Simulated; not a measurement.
# C2H5BTe: single points with varied inputs

How do the results and run time of C2H5BTe respond when the settings are drawn wide?

Method: the settings change from run to run; program: unnamed code, Gaussian basis.

### Step 1. The geometry

The structure was relaxed beforehand with PBE0-D4 in a triple-zeta def2 set. Te takes a core potential in def2 sets; no spin-orbit term is included.

9 atoms, charge 0, spin multiplicity 1.

Atoms are counted from 1 here; the program's logs count them from 0.

Bond lengths: B1–C2 1.553 Å, B1–Te3 2.317 Å, B1–C4 1.553 Å, B1–H5 1.194 Å, C2–Te3 2.214 Å, C2–H6 1.087 Å, C2–H7 1.087 Å, Te3–C4 2.214 Å, C4–H8 1.087 Å, C4–H9 1.087 Å. Angles: C2–B1–Te3 66.4°, C2–B1–C4 110.0°, C2–B1–H5 123.6°, Te3–B1–C4 66.4°, Te3–B1–H5 119.0°, C4–B1–H5 123.6°, B1–C2–Te3 73.6°, B1–C2–H6 120.6°, B1–C2–H7 121.4°, Te3–C2–H6 114.5°, Te3–C2–H7 105.0°, H6–C2–H7 113.0°, B1–Te3–C2 40.0°, B1–Te3–C4 40.0°, C2–Te3–C4 70.2°, B1–C4–Te3 73.6°, B1–C4–H8 120.6°, B1–C4–H9 121.4° and more.

### Step 2. SPW92/def2-SVPD

Options: atoms shaken by 0.03 Å, a grid of angular degree 47, relativity set to scalar, high accuracy.

File in.yaml:

```yaml
crystal:
  periodic: [false, false, false]
  atoms:
    - {symbol: B, position_ang: [-0.447567, 0.134786, -0.619145]}
    - {symbol: C, position_ang: [0.865673, 0.889297, -0.272807]}
    - {symbol: Te, position_ang: [1.250416, -1.185730, 0.211210]}
    - {symbol: C, position_ang: [-0.816866, -0.707768, 0.604390]}
    - {symbol: H, position_ang: [-0.862999, -0.077602, -1.694819]}
    - {symbol: H, position_ang: [1.512207, 1.316760, -1.112809]}
    - {symbol: H, position_ang: [1.047867, 1.490710, 0.610954]}
    - {symbol: H, position_ang: [-1.553785, -1.544637, 0.493696]}
    - {symbol: H, position_ang: [-0.878110, -0.222578, 1.605931]}
basis:
  gaussian: {orbitals: def2-SVPD, final_grid: {core_spheres: 20, valence_spheres: 16, degree: 47}}
hamiltonian: {xc: {name: SPW92}, pseudopotentials: {relativity: scalar}}
accuracy: high
output: {forces: true}
```

On the command line:

```sh
dft run in.yaml --threads 2 --pin off --events-out ev --progress --plain --max-ram 4352MiB
```

The program printed, cut to the lines that bear on the results:

```text
Functional definition: SPW92
  name "SPW92"
  cite "Dirac, Proc. Camb. Phil. Soc. 26, 376 (1930) doi:10.1017/S0305004100016108"
  cite "Slater, Phys. Rev. 81, 385 (1951) doi:10.1103/PhysRev.81.385"
  cite "Perdew & Wang, Phys. Rev. B 45, 13244 (1992) doi:10.1103/PhysRevB.45.13244"
[...]
2922 factors; integrals over basis functions are off by at most 3.0e-9 eV
[...]
mean field -10084.67171910 eV, -370.6048500410 hartree, gradient 1.2e-8 eV, S^2 0.000000; 0 other end points of the search recorded, 0 dependent functions left out
[...]
reference -10084.67172543 eV, -370.6048502737 hartree; 23, 23 occupied and 112, 112 virtual orbitals, 2922 factors
Total energy: -10084.67172543 eV, -370.6048502737 hartree
Relativity: scalar
Atom 0 at    -0.447567     0.134786    -0.619145 Å, force     0.614230     0.293716     0.652902 eV/Å
Atom 1 at     0.865673     0.889297    -0.272807 Å, force     0.832296     0.993526    -1.878188 eV/Å
Atom 2 at     1.250416    -1.185730     0.211210 Å, force     0.632798    -0.640588     0.015822 eV/Å
Atom 3 at    -0.816866    -0.707768     0.604390 Å, force    -1.477936    -0.397874     0.815410 eV/Å
Atom 4 at    -0.862999    -0.077602    -1.694819 Å, force    -0.296014    -0.056484    -0.979665 eV/Å
Atom 5 at     1.512207     1.316760    -1.112809 Å, force    -0.607313    -0.511636     0.625407 eV/Å
Atom 6 at     1.047867     1.490710     0.610954 Å, force    -0.166970     0.233402     0.807284 eV/Å
Atom 7 at    -1.553785    -1.544637     0.493696 Å, force     0.367779     0.287614     0.106505 eV/Å
Atom 8 at    -0.878110    -0.222578     1.605931 Å, force     0.101129    -0.201676    -0.165477 eV/Å
Dipole moment:     0.101205     0.012127     0.192043 e Å
```

Wall time 8 s (2 threads of Arm Neoverse V2, shared host); peak memory 0.48 GiB.

Largest force 2.282 eV/Å, dipole 1.04 D.

### Step 3. rPW86-PBE/def2-TZVP

Options: atoms shaken by 0.03 Å, D4 dispersion.

File in.yaml:

```yaml
crystal:
  periodic: [false, false, false]
  atoms:
    - {symbol: B, position_ang: [-0.418736, 0.085193, -0.573906]}
    - {symbol: C, position_ang: [0.896668, 0.902882, -0.316819]}
    - {symbol: Te, position_ang: [1.303631, -1.282903, 0.209119]}
    - {symbol: C, position_ang: [-0.826885, -0.748405, 0.642586]}
    - {symbol: H, position_ang: [-0.879707, -0.040821, -1.711532]}
    - {symbol: H, position_ang: [1.442678, 1.290365, -1.045752]}
    - {symbol: H, position_ang: [0.992949, 1.469687, 0.600684]}
    - {symbol: H, position_ang: [-1.523613, -1.562781, 0.529781]}
    - {symbol: H, position_ang: [-0.812068, -0.361694, 1.643293]}
basis:
  gaussian: {orbitals: def2-TZVP}
hamiltonian: {xc: {name: rPW86-PBE}, dispersion: d4}
output: {forces: true}
```

Launched as before.

The program printed, cut to the lines that bear on the results:

```text
Functional definition: rPW86-PBE
  name "rPW86-PBE"
  cite "Murray, Lee & Langreth, J. Chem. Theory Comput. 5, 2754 (2009) doi:10.1021/ct900365q"
  cite "Perdew, Burke & Ernzerhof, Phys. Rev. Lett. 77, 3865 (1996) doi:10.1103/PhysRevLett.77.3865"
  parent pbe
[...]
1135 factors; their error is unknown
[...]
mean field -10139.06841862 eV, -372.6038918770 hartree, gradient 1.5e-5 eV, S^2 0.000000; 0 other end points of the search recorded, 0 dependent functions left out
[...]
reference -10139.06852503 eV, -372.6038957873 hartree; 23, 23 occupied and 150, 150 virtual orbitals, 1135 factors
Total energy: -10139.31690593 eV, -372.6130236169 hartree
Atom 0 at    -0.418736     0.085193    -0.573906 Å, force    -0.012886     0.686881    -1.374156 eV/Å
Atom 1 at     0.896668     0.902882    -0.316819 Å, force    -2.788530    -1.843179     3.213008 eV/Å
Atom 2 at     1.303631    -1.282903     0.209119 Å, force     0.393750     0.032240    -0.050169 eV/Å
Atom 3 at    -0.826885    -0.748405     0.642586 Å, force    -0.190180    -0.184438     0.004241 eV/Å
Atom 4 at    -0.879707    -0.040821    -1.711532 Å, force     0.264372    -0.087393     0.731393 eV/Å
Atom 5 at     1.442678     1.290365    -1.045752 Å, force     2.430070     1.518100    -3.418080 eV/Å
Atom 6 at     0.992949     1.469687     0.600684 Å, force     0.135080    -0.025432     0.400392 eV/Å
Atom 7 at    -1.523613    -1.562781     0.529781 Å, force    -0.258083    -0.366837    -0.049536 eV/Å
Atom 8 at    -0.812068    -0.361694     1.643293 Å, force     0.026407     0.270057     0.542908 eV/Å
Dipole moment:     0.086412     0.013933     0.206845 e Å
```

Wall time 7 s (2 threads of Arm Neoverse V2, shared host).

Largest force 4.636 eV/Å, dipole 1.08 D.

### Step 4. RPBE/def2-TZVPD

Set apart from the defaults: multiplicity 3.

File in.yaml:

```yaml
crystal:
  periodic: [false, false, false]
  atoms:
    - {symbol: B, position_ang: [-0.438531, 0.141207, -0.593727]}
    - {symbol: C, position_ang: [0.875547, 0.907492, -0.280454]}
    - {symbol: Te, position_ang: [1.258340, -1.218336, 0.205793]}
    - {symbol: C, position_ang: [-0.856732, -0.719393, 0.629632]}
    - {symbol: H, position_ang: [-0.851434, -0.037914, -1.699857]}
    - {symbol: H, position_ang: [1.490084, 1.302665, -1.084664]}
    - {symbol: H, position_ang: [1.010840, 1.438799, 0.658150]}
    - {symbol: H, position_ang: [-1.547251, -1.549872, 0.511058]}
    - {symbol: H, position_ang: [-0.852263, -0.310949, 1.636967]}
basis:
  gaussian: {orbitals: def2-TZVPD}
magnetization: {spin_polarized: true, initial_magnetization: 2}
hamiltonian: {xc: {name: RPBE}}
output: {forces: true}
```

Same command.

The program printed, cut to the lines that bear on the results:

```text
Functional definition: RPBE
  name "RPBE"
  cite "Hammer, Hansen & Nørskov, Phys. Rev. B 59, 7413 (1999) doi:10.1103/PhysRevB.59.7413"
  cite "Perdew, Burke & Ernzerhof, Phys. Rev. Lett. 77, 3865 (1996) doi:10.1103/PhysRevLett.77.3865"
[...]
1217 factors; their error is unknown
[...]
mean field -10124.95862662 eV, -372.0853665847 hartree, gradient 8.1e-5 eV, S^2 2.003625; 8 other end points of the search recorded, 0 dependent functions left out
[...]
reference -10124.95871517 eV, -372.0853698392 hartree; 24, 22 occupied and 191, 193 virtual orbitals, 1217 factors
Total energy: -10124.95871517 eV, -372.0853698392 hartree
Atom 0 at    -0.438531     0.141207    -0.593727 Å, force    -0.698126     1.003975     0.465892 eV/Å
Atom 1 at     0.875547     0.907492    -0.280454 Å, force    -0.908864     0.991856    -0.926237 eV/Å
Atom 2 at     1.258340    -1.218336     0.205793 Å, force     2.595118    -2.480885     0.504740 eV/Å
Atom 3 at    -0.856732    -0.719393     0.629632 Å, force    -1.380833     0.548602    -0.678278 eV/Å
Atom 4 at    -0.851434    -0.037914    -1.699857 Å, force     0.027381    -0.172989    -0.257119 eV/Å
Atom 5 at     1.490084     1.302665    -1.084664 Å, force     0.284221     0.116360    -0.108594 eV/Å
Atom 6 at     1.010840     1.438799     0.658150 Å, force     0.076950     0.106008     0.460312 eV/Å
Atom 7 at    -1.547251    -1.549872     0.511058 Å, force    -0.133339    -0.275794     0.110779 eV/Å
Atom 8 at    -0.852263    -0.310949     1.636967 Å, force     0.137491     0.162866     0.428505 eV/Å
Dipole moment:     0.108287    -0.018019     0.173905 e Å
```

It took 46 s on 2 threads of Arm Neoverse V2, shared host; peak memory 0.71 GiB.

Largest force 3.625 eV/Å, dipole 0.99 D, ⟨S²⟩ 2.004.

### Step 5. rPW86-PBE/ANO-RCC-VTZP

This run has atoms shaken by 0.15 Å, high accuracy, the search for lower states set to off.

File in.yaml:

```yaml
crystal:
  periodic: [false, false, false]
  atoms:
    - {symbol: B, position_ang: [-0.595749, 0.285857, -0.473358]}
    - {symbol: C, position_ang: [0.886692, 0.902332, -0.428229]}
    - {symbol: Te, position_ang: [1.209473, -1.334446, 0.242469]}
    - {symbol: C, position_ang: [-0.847758, -0.704276, 0.674729]}
    - {symbol: H, position_ang: [-0.666308, -0.069953, -1.914385]}
    - {symbol: H, position_ang: [1.421078, 1.136780, -1.011360]}
    - {symbol: H, position_ang: [1.128855, 1.563625, 0.873757]}
    - {symbol: H, position_ang: [-1.347367, -1.384918, 0.140911]}
    - {symbol: H, position_ang: [-0.982658, -0.264378, 1.830610]}
basis:
  gaussian: {orbitals: ANO-RCC-VTZP}
hamiltonian: {xc: {name: rPW86-PBE}}
accuracy: high
scf: {lower_state_search: off}
output: {forces: true}
```

Same command.

The program printed, cut to the lines that bear on the results:

```text
Functional definition: rPW86-PBE
  name "rPW86-PBE"
  cite "Murray, Lee & Langreth, J. Chem. Theory Comput. 5, 2754 (2009) doi:10.1021/ct900365q"
  cite "Perdew, Burke & Ernzerhof, Phys. Rev. Lett. 77, 3865 (1996) doi:10.1103/PhysRevLett.77.3865"
  parent pbe
[...]
4344 factors; integrals over basis functions are off by at most 4.6e-9 eV
[...]
mean field -187746.59949385 eV, -6899.5602721832 hartree, gradient 5.3e-8 eV, S^2 0.000000; 0 other end points of the search recorded, 0 dependent functions left out
[...]
reference -187746.59951256 eV, -6899.5602728708 hartree; 37, 37 occupied and 191, 191 virtual orbitals, 4344 factors
Total energy: -187746.59951256 eV, -6899.5602728708 hartree
Relativity: scalar
Atom 0 at    -0.595749     0.285857    -0.473358 Å, force     3.905105    -0.329999    -3.866130 eV/Å
Atom 1 at     0.886692     0.902332    -0.428229 Å, force   -13.389015    -4.571039    18.873334 eV/Å
Atom 2 at     1.209473    -1.334446     0.242469 Å, force     0.078532     1.027828    -0.310052 eV/Å
Atom 3 at    -0.847758    -0.704276     0.674729 Å, force     0.978991     3.889109     3.697628 eV/Å
Atom 4 at    -0.666308    -0.069953    -1.914385 Å, force    -0.834305     0.608369     2.910512 eV/Å
Atom 5 at     1.421078     1.136780    -1.011360 Å, force    12.764798     6.083511   -14.183827 eV/Å
Atom 6 at     1.128855     1.563625     0.873757 Å, force    -0.372675    -1.689223    -3.806117 eV/Å
Atom 7 at    -1.347367    -1.384918     0.140911 Å, force    -3.121979    -3.288266    -0.205943 eV/Å
Atom 8 at    -0.982658    -0.264378     1.830610 Å, force    -0.009452    -1.730288    -3.109404 eV/Å
Dipole moment:     0.038126    -0.004218     0.189531 e Å
Checks for a lower state left out: stability, starts, cluster_reference, orbital_swaps, neighbouring_geometries, increment
```

Wall time 5.2 min (2 threads of Arm Neoverse V2, shared host); peak memory 1.5 GiB.

Largest force 23.587 eV/Å, dipole 0.93 D.

(Continued in part 2 of 2.)
